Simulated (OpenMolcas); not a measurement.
# Pt²⁺ among point charges: CASSCF and CASPT2 levels and susceptibility

How does a field of 5 point charges split the states of Pt²⁺, and what χT follows?

The numbers are computed with OpenMolcas 26.06 (state-averaged CASSCF and CASPT2, spin-orbit coupling by RASSI with atomic mean-field integrals), except any that are marked as measured or tabulated.

### Step 1. Starting point

```
Species                           : Pt²⁺ (platinum, Z = 78, 76 electrons)
Basis                             : ANO-RCC-VDZP [7s6p4d2f], 59 functions
Scalar Hamiltonian                : DKH2, point nucleus
Inactive shells                   : 1s 2s 2p 3s 3p 3d 4s 4p 4d 4f 5s 5p
Active space                      : 8 electrons in 5 orbitals (5d)
Some configurations of this space : 5d8
Orbitals                          : optimised for each spin and parity, averaged over all roots
```

Outer shells as boxes (Hund's rule):

5d8
```
5d [↑↓][↑↓][↑↓][↑ ][↑ ]
```

The ion sits among 5 point charges of -1.3 e arranged as a square pyramid (C4v), 2.12 Å from the ion, with the axial distance 2.226 Å.

Each step is its own input file, run in one work folder so that later steps find the files of earlier ones. Labels, J, g values, rates, χT and fits are worked out afterwards by a script from the matrices that RASSI stores.

### Step 2. Basis and integrals

a.inp

```
&GATEWAY
Coord
1

Pt 0.0 0.0 0.0
Basis=ANO-RCC-VDZP
Group=NoSym
NoMove
AngMom=0.0 0.0 0.0
AMFI
XField
5 Angstrom 0
2.120000 0.000000 0.000000 -1.300000
0.000000 2.120000 0.000000 -1.300000
-2.120000 0.000000 0.000000 -1.300000
0.000000 -2.120000 0.000000 -1.300000
0.000000 0.000000 2.226000 -1.300000
&SEWARD
```

Started as:

```sh
$ OMP_NUM_THREADS=1 MOLCAS_MEM=1689 MOLCAS_PROJECT=a pymolcas a.inp > a.log
```

Standard output:

```text
Basis set label: PT.ANO-RCC...7S6P4D2F.

      Electronic valence basis set:
      ------------------
      Associated Effective Charge  78.000000 au
      Associated Actual Charge     78.000000 au
      Nuclear Model: Point charge

      Shell  nPrim  nBasis  Cartesian Spherical Contaminant
         s      24       7        X
         p      21       6        X
         d      15       4                 X
         f      11       2                 X
                  Relativistic Douglas-Kroll-Hess integrals:
                    - DKH order of Hamiltonian: 2
                    - DKH order of Properties : 0
                  Atomic mean-field integrals
```

### Step 3. CASSCF: triplets, 10 roots

a.inp

```
&RASSCF
FileOrb=start.orb
Symmetry=1
Spin=3
nActEl=8 0 0
Inactive=34
Ras2=5
CIRoot=10 10 1
SDav=10
CIMx=300
Iter=120 100
PrWF=0.3
OrbListing=Nothing
MaxOrb=0
>>> COPY $Project.JobIph JOB001
```

Started as:

```sh
$ OMP_NUM_THREADS=1 MOLCAS_MEM=1689 MOLCAS_PROJECT=a pymolcas a.inp > a.log
```

start.orb holds the contracted functions of the basis, ordered by shell, or the orbitals of the step before.

Standard output (excerpt; [...] marks lines left out):

```text
[...]
      Number of active orbitals                  5
[...]
      Spin quantum number                      1.0
[...]
      Active orbitals                            5
[...]
      Number of CSFs                            10
      Number of root(s) required                10
[...]
      Convergence after 12 iterations
[...]
      Natural orbitals and occupation numbers for root  1
      sym 1:   2.000000   2.000000   1.000000   2.000000   1.000000
      Natural orbitals and occupation numbers for root  2
      sym 1:   1.940066   1.940066   1.059934   1.059934   2.000000
      Natural orbitals and occupation numbers for root  3
      sym 1:   2.000000   1.059934   1.940066   1.940066   1.059934
::    RASSCF root number  1 Total energy: -18398.30252467
::    RASSCF root number  2 Total energy: -18398.29924563
::    RASSCF root number  3 Total energy: -18398.29924563
[...]
::    RASSCF root number  7 Total energy: -18398.26993368
::    RASSCF root number  8 Total energy: -18398.23108705
::    RASSCF root number  9 Total energy: -18398.20577604
::    RASSCF root number 10 Total energy: -18398.20577604
```

### Step 4. Reference wave functions, singlets, 15 roots

a.inp

```
&RASSCF
FileOrb=start.orb
Symmetry=1
Spin=1
nActEl=8 0 0
Inactive=34
Ras2=5
CIRoot=15 15 1
SDav=15
CIMx=300
Iter=120 100
PrWF=0.3
OrbListing=Nothing
MaxOrb=0
>>> COPY $Project.JobIph JOB002
```

Standard output (excerpt; [...] marks lines left out):

```text
[...]
      Number of active orbitals                  5
[...]
      Spin quantum number                      0.0
[...]
      Active orbitals                            5
[...]
      Number of CSFs                            15
      Number of root(s) required                15
[...]
      Convergence after  7 iterations
[...]
      Natural orbitals and occupation numbers for root  1
      sym 1:   1.945849   1.994907   1.945849   0.145417   1.967978
      Natural orbitals and occupation numbers for root  2
      sym 1:   1.937245   2.000000   1.937245   1.062755   1.062755
      Natural orbitals and occupation numbers for root  3
      sym 1:   2.000000   1.000000   2.000000   1.000000   2.000000
::    RASSCF root number  1 Total energy: -18398.27113390
::    RASSCF root number  2 Total energy: -18398.25751191
::    RASSCF root number  3 Total energy: -18398.24667435
[...]
::    RASSCF root number 12 Total energy: -18398.17533572
::    RASSCF root number 13 Total energy: -18398.17533572
::    RASSCF root number 14 Total energy: -18398.17291566
::    RASSCF root number 15 Total energy: -18398.07993713
```

### Step 5. RASSI: spin-orbit coupling between the states

a.inp

```
&RASSI
NrOfJobIphs=2 10 15
1 2 3 4 5 6 7 8 9 10
1 2 3 4 5 6 7 8 9 10 11 12 13 14 15
IphNames
JOB001
JOB002
EJob
SpinOrbit
DIPRint=1.0
SOCoupling=1000.0
Subsets=2
Property=9
'ANGMOM' 1 'ANGMOM' 2 'ANGMOM' 3 'MLTPL  1' 1 'MLTPL  1' 2 'MLTPL  1' 3
'AMFI' 1 'AMFI' 2 'AMFI' 3
SOProperty=3
'ANGMOM' 1 'ANGMOM' 2 'ANGMOM' 3
```

Started as:

```sh
$ OMP_NUM_THREADS=1 MOLCAS_MEM=1689 MOLCAS_PROJECT=a pymolcas a.inp > a.log
```

Standard output (excerpt; [...] marks lines left out):

```text
SPIN-FREE ENERGIES:
  (Shifted by EMIN (a.u.) =     -18398.3025246655)
 SF State       Relative EMIN(au)   Rel lowest level(eV)    D:o, cm**(-1)      L_eff
     1             0.0000000000        0.0000000000              0.0000         2.9
     2             0.0032790401        0.0892272278            719.6661         2.9
     3             0.0032790401        0.0892272278            719.6661         2.9
     4             0.0126951844        0.3454535650           2786.2709         2.4
     5             0.0304632977        0.8289485602           6685.9210         2.9
    11             0.0313907632        0.8541861829           6889.4762         3.2
     7             0.0325909858        0.8868459025           7152.8946         2.9
     6             0.0325909858        0.8868459025           7152.8946         2.9
    12             0.0450127559        1.2248594857           9879.1580         2.5
    13             0.0558503135        1.5197644539          12257.7270         4.0
[...]
Eigenvalues of complex Hamiltonian:
   -----------------------------------
  (Shifted by EMIN (a.u.) =     -18398.3025246655)
 SO State       Relative EMIN(au)   Rel lowest level(eV)    D:o, cm**(-1)     J-value
     1            -0.0310528204        0.0000000000              0.0000         1.9
     2            -0.0287574555        0.0624600605            503.7744         1.6
     3            -0.0286388038        0.0656887367            529.8154         3.0
     4            -0.0286388038        0.0656887368            529.8154         3.0
     5            -0.0277758355        0.0891713027            719.2151         3.4
     6            -0.0198088117        0.3059650637           2467.7747         3.0
     7            -0.0130834104        0.4889725568           3943.8296         3.2
     8            -0.0130834104        0.4889725567           3943.8296         3.2
     9            -0.0112094273        0.5399662345           4355.1214         3.0
    10             0.0144798951        1.2390083070           9993.2759         2.2
    11             0.0146498565        1.2436331922          10030.5782         2.7
[...]
```

Time for these steps: 6.8 s (1 thread of Intel Xeon Platinum 8488C (Sapphire Rapids), shared host).

States without spin-orbit coupling:

```csv
state,degeneracy,E (cm-1),free-ion L (%)
triplet,1,0,F (100)
triplet,2,720,F (96)
triplet,1,2786,F (65)
triplet,1,6686,F (100)
singlet,1,6889,G (55)
triplet,2,7153,F (97)
singlet,1,9879,D (80)
singlet,1,12258,G (100)
singlet,2,13224,D (71)
singlet,1,15554,D (90)
triplet,1,15679,P (65)
singlet,1,17758,G (54)
triplet,2,21234,P (94)
singlet,2,21253,G (84)
singlet,1,25896,G (80)
singlet,1,26504,G (90)
singlet,2,27915,G (88)
singlet,1,28446,G (91)
singlet,1,48852,S (94)
```

With spin-orbit coupling:

```csv
E (cm-1),Degeneracy,2S+1,g
0.0,1,3,
503.8,1,3,
529.8,2,3,0.00 0.00 4.78
719.2,1,3,
2468,1,3,
3944,2,3,0.00 0.00 0.33
4355,1,3,
9993,1,3,
10031,1,3,
10380,2,3,0.00 0.00 2.92
11892,1,3,
12001,2,3,0.00 0.00 0.16
13573,1,3,
14090,1,3,
14435,2,3,0.00 0.00 0.96
15005,1,3,
19116,1,1,
19848,2,3,0.00 0.00 1.99
20442,1,1,
20780,1,3,
23344,1,3,
23387,1,3,
26500,1,3,
26552,2,1,0.00 0.00 3.55
```

Principal g values are given for doublets only; a zero marks a field direction without first-order Zeeman splitting.

Powder χT (cm³ K/mol): 0.02 at 2 K, 0.05 at 5 K, 0.10 at 10 K, 0.20 at 20 K, 0.49 at 50 K, 0.98 at 100 K, 1.47 at 150 K, 1.90 at 200 K, 2.26 at 250 K, 2.52 at 300 K.

Orbitals of the lowest block (energies include the constant potential of the surroundings):

```csv
shell,space,energy (hartree),mean occupation,⟨r²⟩ (bohr²)
1s,inactive,-2889.4352,2.000,0.000375
2s,inactive,-512.8378,2.000,0.00612
2p,inactive,-446.6037,6.000,0.00512
3s,inactive,-122.3396,2.000,0.0398
3p,inactive,-102.5911,6.000,0.0407
3d,inactive,-80.0843,10.000,0.0340
4s,inactive,-26.9861,2.000,0.195
4p,inactive,-20.3582,6.000,0.220
4d,inactive,-11.9320,10.000,0.253
4f,inactive,-2.5726,14.000,0.318
5s,inactive,-3.6210,2.000,1.05
5p,inactive,-1.7763,6.000,1.38
5d,RAS2,,8.000,3.05
```

### Step 6. CASPT2: IPEA 0.25, imaginary shift 0.1 (closed shells correlated: 4f 5s 5p)

a.inp

```
>>> COPY JOB001 $Project.JobIph
&CASPT2
Multistate=10 1 2 3 4 5 6 7 8 9 10
NoMult
Frozen=23
IPEA=0.25
Imaginary=0.1
MaxIter=60
WThr=0.0 0.3 0.05
PrWF=0.5
NoMix
>>> COPY JOB002 $Project.JobIph
&CASPT2
Multistate=15 1 2 3 4 5 6 7 8 9 10 11 12 13 14 15
NoMult
Frozen=23
IPEA=0.25
Imaginary=0.1
MaxIter=60
WThr=0.0 0.3 0.05
PrWF=0.5
NoMix
```

Started as:

```sh
$ OMP_NUM_THREADS=1 MOLCAS_MEM=1689 MOLCAS_PROJECT=a pymolcas a.inp > a.log
```

Standard output:

```text
Orbital specifications:
      -----------------------

      Symmetry species                           1
                                                 a
      Frozen orbitals                           23
      Inactive orbitals                         11
      Active orbitals                            5
      Secondary orbitals                        20
      Deleted orbitals                           0
      Number of basis functions                 59
Type of calculation                        SS-CASPT2
      Fock operator                              state-specific
      IPEA shift                                 0.25
      Real shift                                 0.00
      Imaginary shift                            0.10
      The input orbitals will be transformed to quasi-canonical
Reference energy:      -18398.3025246655
      E2 (Non-variational):      -0.3622013928
      Shift correction:          -0.0002015164
      E2 (Variational):          -0.3624029093
      Total energy:          -18398.6649275748
      Residual norm:              0.0000000790
      Reference weight:           0.92869
      Contributions to the CASPT2 correlation energy
      Active & Virtual Only:         -0.1546609079
      One Inactive Excited:          -0.1250414628
      Two Inactive Excited:          -0.0824990222
Reference energy:      -18398.2992456254
      E2 (Non-variational):      -0.3670892952
      Shift correction:          -0.0002311397
      E2 (Variational):          -0.3673204349
      Total energy:          -18398.6665660603
      Residual norm:              0.0000000379
      Reference weight:           0.92563
      Contributions to the CASPT2 correlation energy
      Active & Virtual Only:         -0.1583850741
      One Inactive Excited:          -0.1259003030
      Two Inactive Excited:          -0.0828039180
::    CASPT2 Root  1     Total energy: -18398.66492757
::    CASPT2 Root  2     Total energy: -18398.66656606
::    CASPT2 Root  3     Total energy: -18398.66656607
::    CASPT2 Root  4     Total energy: -18398.66040830
::    CASPT2 Root  5     Total energy: -18398.63211242
::    CASPT2 Root  6     Total energy: -18398.63487062
::    CASPT2 Root  7     Total energy: -18398.63487061
::    CASPT2 Root  8     Total energy: -18398.60084864
::    CASPT2 Root  9     Total energy: -18398.57608357
::    CASPT2 Root 10     Total energy: -18398.57608356
Orbital specifications:
      -----------------------

      Symmetry species                           1
                                                 a
      Frozen orbitals                           23
      Inactive orbitals                         11
      Active orbitals                            5
      Secondary orbitals                        20
      Deleted orbitals                           0
      Number of basis functions                 59
Type of calculation                        SS-CASPT2
      Fock operator                              state-specific
      IPEA shift                                 0.25
      Real shift                                 0.00
      Imaginary shift                            0.10
      The input orbitals will be transformed to quasi-canonical
Reference energy:      -18398.2711339023
      E2 (Non-variational):      -0.3719863194
      Shift correction:          -0.0002359646
      E2 (Variational):          -0.3722222840
      Total energy:          -18398.6433561863
      Residual norm:              0.0000001109
      Reference weight:           0.92488
      Contributions to the CASPT2 correlation energy
      Active & Virtual Only:         -0.1634804802
      One Inactive Excited:          -0.1236171379
      Two Inactive Excited:          -0.0848887013
Reference energy:      -18398.2575119097
      E2 (Non-variational):      -0.3709829037
      Shift correction:          -0.0003525814
      E2 (Variational):          -0.3713354851
      Total energy:          -18398.6288473947
      Residual norm:              0.0000000500
      Reference weight:           0.92202
      Contributions to the CASPT2 correlation energy
      Active & Virtual Only:         -0.1607605213
      One Inactive Excited:          -0.1247528213
      Two Inactive Excited:          -0.0854695611
::    CASPT2 Root  1     Total energy: -18398.64335619
::    CASPT2 Root  2     Total energy: -18398.62884739
::    CASPT2 Root  3     Total energy: -18398.61965183
::    CASPT2 Root  4     Total energy: -18398.61794773
::    CASPT2 Root  5     Total energy: -18398.61794771
::    CASPT2 Root  6     Total energy: -18398.60205375
::    CASPT2 Root  7     Total energy: -18398.59003049
::    CASPT2 Root  8     Total energy: -18398.57789162
::    CASPT2 Root  9     Total energy: -18398.57789164
::    CASPT2 Root 10     Total energy: -18398.55618439
::    CASPT2 Root 11     Total energy: -18398.55381150
::    CASPT2 Root 12     Total energy: -18398.54405408
::    CASPT2 Root 13     Total energy: -18398.54405409
::    CASPT2 Root 14     Total energy: -18398.54063250
::    CASPT2 Root 15     Total energy: -18398.46982804
```

Time for this run: 5.9 s (1 thread of Intel Xeon Platinum 8488C (Sapphire Rapids), shared host).

SS-CASPT2: lowest energy less the reference's lowest, -0.3640 hartree; reference weights 0.918 to 0.929.

Spin-free states:

```csv
state,degeneracy,E (cm-1),free-ion L (%)
triplet,2,0,F (96)
triplet,1,360,F (100)
triplet,1,1351,F (65)
singlet,1,5094,G (55)
triplet,2,6956,F (97)
triplet,1,7562,F (100)
singlet,1,8278,D (80)
singlet,1,10296,G (100)
singlet,2,10670,D (71)
singlet,1,14159,D (90)
triplet,1,14423,P (65)
singlet,1,16798,G (54)
singlet,2,19462,G (84)
triplet,2,19859,P (94)
singlet,1,24226,G (80)
singlet,1,24747,G (90)
singlet,2,26888,G (88)
singlet,1,27639,G (91)
singlet,1,43179,S (94)
```

With spin-orbit coupling:

```tsv
E (cm-1)	Degeneracy	2S+1	g
0	1	3	
550	1	3	
1090	2	3	0.00 0.00 3.51
1410	1	3	
1880	1	3	
4020	2	3	0.00 0.00 0.56
4760	1	3	
10030	1	3	
10250	1	3	
10620	2	3	0.00 0.00 2.27
11980	1	3	
12360	2	3	0.00 0.00 0.20
13830	1	3	
13910	2	3	0.00 0.00 0.05
14500	1	3	
15390	1	3	
18440	1	1	
19460	1	1	
20200	2	3	0.00 0.00 1.69
20580	1	3	
23090	1	3	
23570	1	3	
25520	1	3	
25580	2	1	0.00 0.00 3.67
```

Powder χT (cm³ K/mol): 0.02 at 2 K, 0.04 at 5 K, 0.08 at 10 K, 0.16 at 20 K, 0.39 at 50 K, 0.78 at 100 K, 1.17 at 150 K, 1.52 at 200 K, 1.83 at 250 K, 2.09 at 300 K.

### Step 7. The methods side by side

A. CASSCF
B. SS-CASPT2, IPEA 0.25, imaginary shift 0.1 (closed shells correlated: 4f 5s 5p)

```csv
method,ground state,first state of that spin (cm-1),first gap with spin-orbit (cm-1),χT at 300 K
A,triplet,triplet 719.7,503.8,2.52
B,triplet,triplet 359.6,548.2,2.09
```

### Step 8. Summary of results

```
                                            quantity                                                                           value
                                              method  SS-CASPT2, IPEA 0.25, imaginary shift 0.1 (closed shells correlated: 4f 5s 5p)
                              spin-free ground state                                             triplet, 2-fold in its orbital part
first state of the same spin within the active space                                                             triplet at 360 cm⁻¹
                                        lowest level                                                                          1-fold
                                          next level                                                                      548.2 cm⁻¹
                                         χT at 300 K                                                                  2.09 cm³ K/mol
                           effective moment at 300 K                                                                         4.09 μB
```

Cost by method:

```csv
method,time of its own steps,time with the reference
A. CASSCF,6.8 s,6.8 s
"B. SS-CASPT2, IPEA 0.25, imaginary shift 0.1, +4f 5s 5p",5.9 s,13 s
```

Times are of one thread on a shared host.

In words: The spin-free ground state (triplet) comes to 96 % from free-ion F terms and keeps the highest spin of the shell. χT at 300 K is 2.09, against 1.00 cm³ K/mol for the spin alone, so orbital moment adds to it. The field of point charges can differ much from that of real complexes. Point charges carry no covalency, so the field is a model and not that of real ligands.
